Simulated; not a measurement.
# K3TbTe2: one candidate of a structure search

Where does this trial cell of K3TbTe2 go when cell and atoms are let free?

Program: an electronic-structure code. Level of theory: DFT PBE, scalar-relativistic, plane waves, PAW; 4f electrons in the core of a trivalent norm-conserving potential. These are calculated values, not measurements.

### 1 The system as given

The structure is trigonal, space group R-3m (No. 166). The conventional cell has a = 6.648 Å, b = 6.648 Å, c = 16.531 Å, α = 90.00°, β = 90.00°, γ = 120.00°. Around K (site symmetry 2/m) lie 4 K at 3.32 Å and 2 Tb at 3.36 Å and 6 Te at 3.92 to 3.94 Å. Tb (site symmetry -3m) has 6 K at 3.36 Å and 6 Te at 3.90 Å in its first shell of neighbours. Around Te (site symmetry 3m) lie 3 Tb at 3.90 Å and 9 K at 3.92 to 3.94 Å.

As a file:

```cif
data_structure
_symmetry_space_group_name_H-M 'R-3m:H'
_symmetry_Int_Tables_number 166
_cell_length_a 6.6483
_cell_length_b 6.6483
_cell_length_c 16.5309
_cell_angle_alpha 90.000
_cell_angle_beta 90.000
_cell_angle_gamma 120.000
_cell_volume 632.77
loop_
_atom_site_label
_atom_site_type_symbol
_atom_site_symmetry_multiplicity
_atom_site_Wyckoff_symbol
_atom_site_fract_x
_atom_site_fract_y
_atom_site_fract_z
_atom_site_occupancy
K1 K 9 e 0.00000 0.50000 0.00000 1
Tb1 Tb 3 b 0.66667 0.33333 0.83333 1
Te1 Te 6 c 0.00000 0.00000 0.87487 1
```

The cell is invented: species swapped into a database cell of Eu2Al3Ga (R-3m, No. 166), with Te on the Eu sites, K on the Al sites and Tb on the Ga sites. Its size is a rough estimate.

### 2 Probe: one point on a coarse mesh

File input.yaml:

```yaml
crystal:
  lattice:
    - [3.32413401, 1.91918967, 5.51030245]
    - [-3.32413401, 1.91918967, 5.51030245]
    - [0.0, -3.83837934, 5.51030245]
  atoms:
    - { symbol: K, position: [0.0, 0.5, 0.5] }
    - { symbol: K, position: [0.5, 0.0, 0.5] }
    - { symbol: K, position: [0.5, 0.5, 0.0] }
    - { symbol: Tb, position: [0.5, 0.5, 0.5] }
    - { symbol: Te, position: [0.87487203, 0.87487203, 0.87487203] }
    - { symbol: Te, position: [0.12512797, 0.12512797, 0.12512797] }
basis:
  ecutwfc: 690
kpoints:
  mp_grid: { grid: [3, 3, 3] }
hamiltonian:
  xc: pbe
  pseudopotentials:
    kind: paw
    paw: { Tb: "pseudopotentials/pbe/nc/lanthanide_3plus/Tb.nc.paw" }
scf:
  occupations: { method: gaussian, width: 0.1 }
  lower_state_search: "off"
output:
  forces: true
  stress: true
  eigenvalues: true
```

Launch:

```
$ dft run input.yaml --threads 1 --pin off --max-ram 2560MiB --backend cpu --events-out ev --progress --plain --runs-dir out
```

Output, cut to the lines that bear on the results:

```text
Warning: RAYON_NUM_THREADS=1 ignored (pool sized by the plan → 1); use --threads N
Tb: read from a norm-conserving record beside PAW files; such a site has no one-centre terms, and under a hybrid no exact exchange with its core (scaled_semilocal), whatever hamiltonian.pseudopotentials.frozen_core_exchange says
[...]
Pseudopotentials: kind: paw
Pseudopotential: K, paw, valence charge 9, recommended cutoff 420 eV (normal), K.paw
Pseudopotential: Tb, nc, valence charge 11, recommended cutoff 680.284656 eV (normal), <dir>
Pseudopotential: Te, paw, valence charge 16, recommended cutoff 420 eV (normal), Te.paw
Functional definition: PBE
[...]
Crystal: 6 atoms, lattice volume = 210.923 Å³
[...]
SCF converged after 9 iterations
Free energy (F): -19734.211393 eV
[...]
E sigma→0 (E₀):  -19734.204178 eV
Entropy (-TS):   -0.014429 eV (-2.405 meV/atom)
Fermi energy:    7.180071 eV
[...]
--- Forces (eV/Å), atoms counted from 1 ---
  atom   1  K      0.00000000    -0.00000000    -0.00000000
  atom   2  K     -0.00000000    -0.00000000     0.00000000
  atom   3  K      0.00000000     0.00000000     0.00000000
  atom   4  Tb     0.00000000     0.00000000     0.00000000
  atom   5  Te     0.00000000     0.00000000    -0.41293763
  atom   6  Te    -0.00000000    -0.00000000     0.41293763
[...]
--- Stress (GPa, compression-positive) ---
       -1.748132       0.000000      -0.000000
        0.000000      -1.748132      -0.000000
       -0.000000      -0.000000       4.103255
  P = ⅓ Tr σ = 0.2023 GPa (2.023 kbar)
--- Band table (eV; the first three rows and the last of 6) ---
[...]
```

It took 17 s on 1 thread of Intel Xeon at 2.50GHz (Skylake/Cascade Lake), shared host; peak memory 0.61 GiB.

A cheap, loose relaxation comes first.

[end of part 1 of 4]
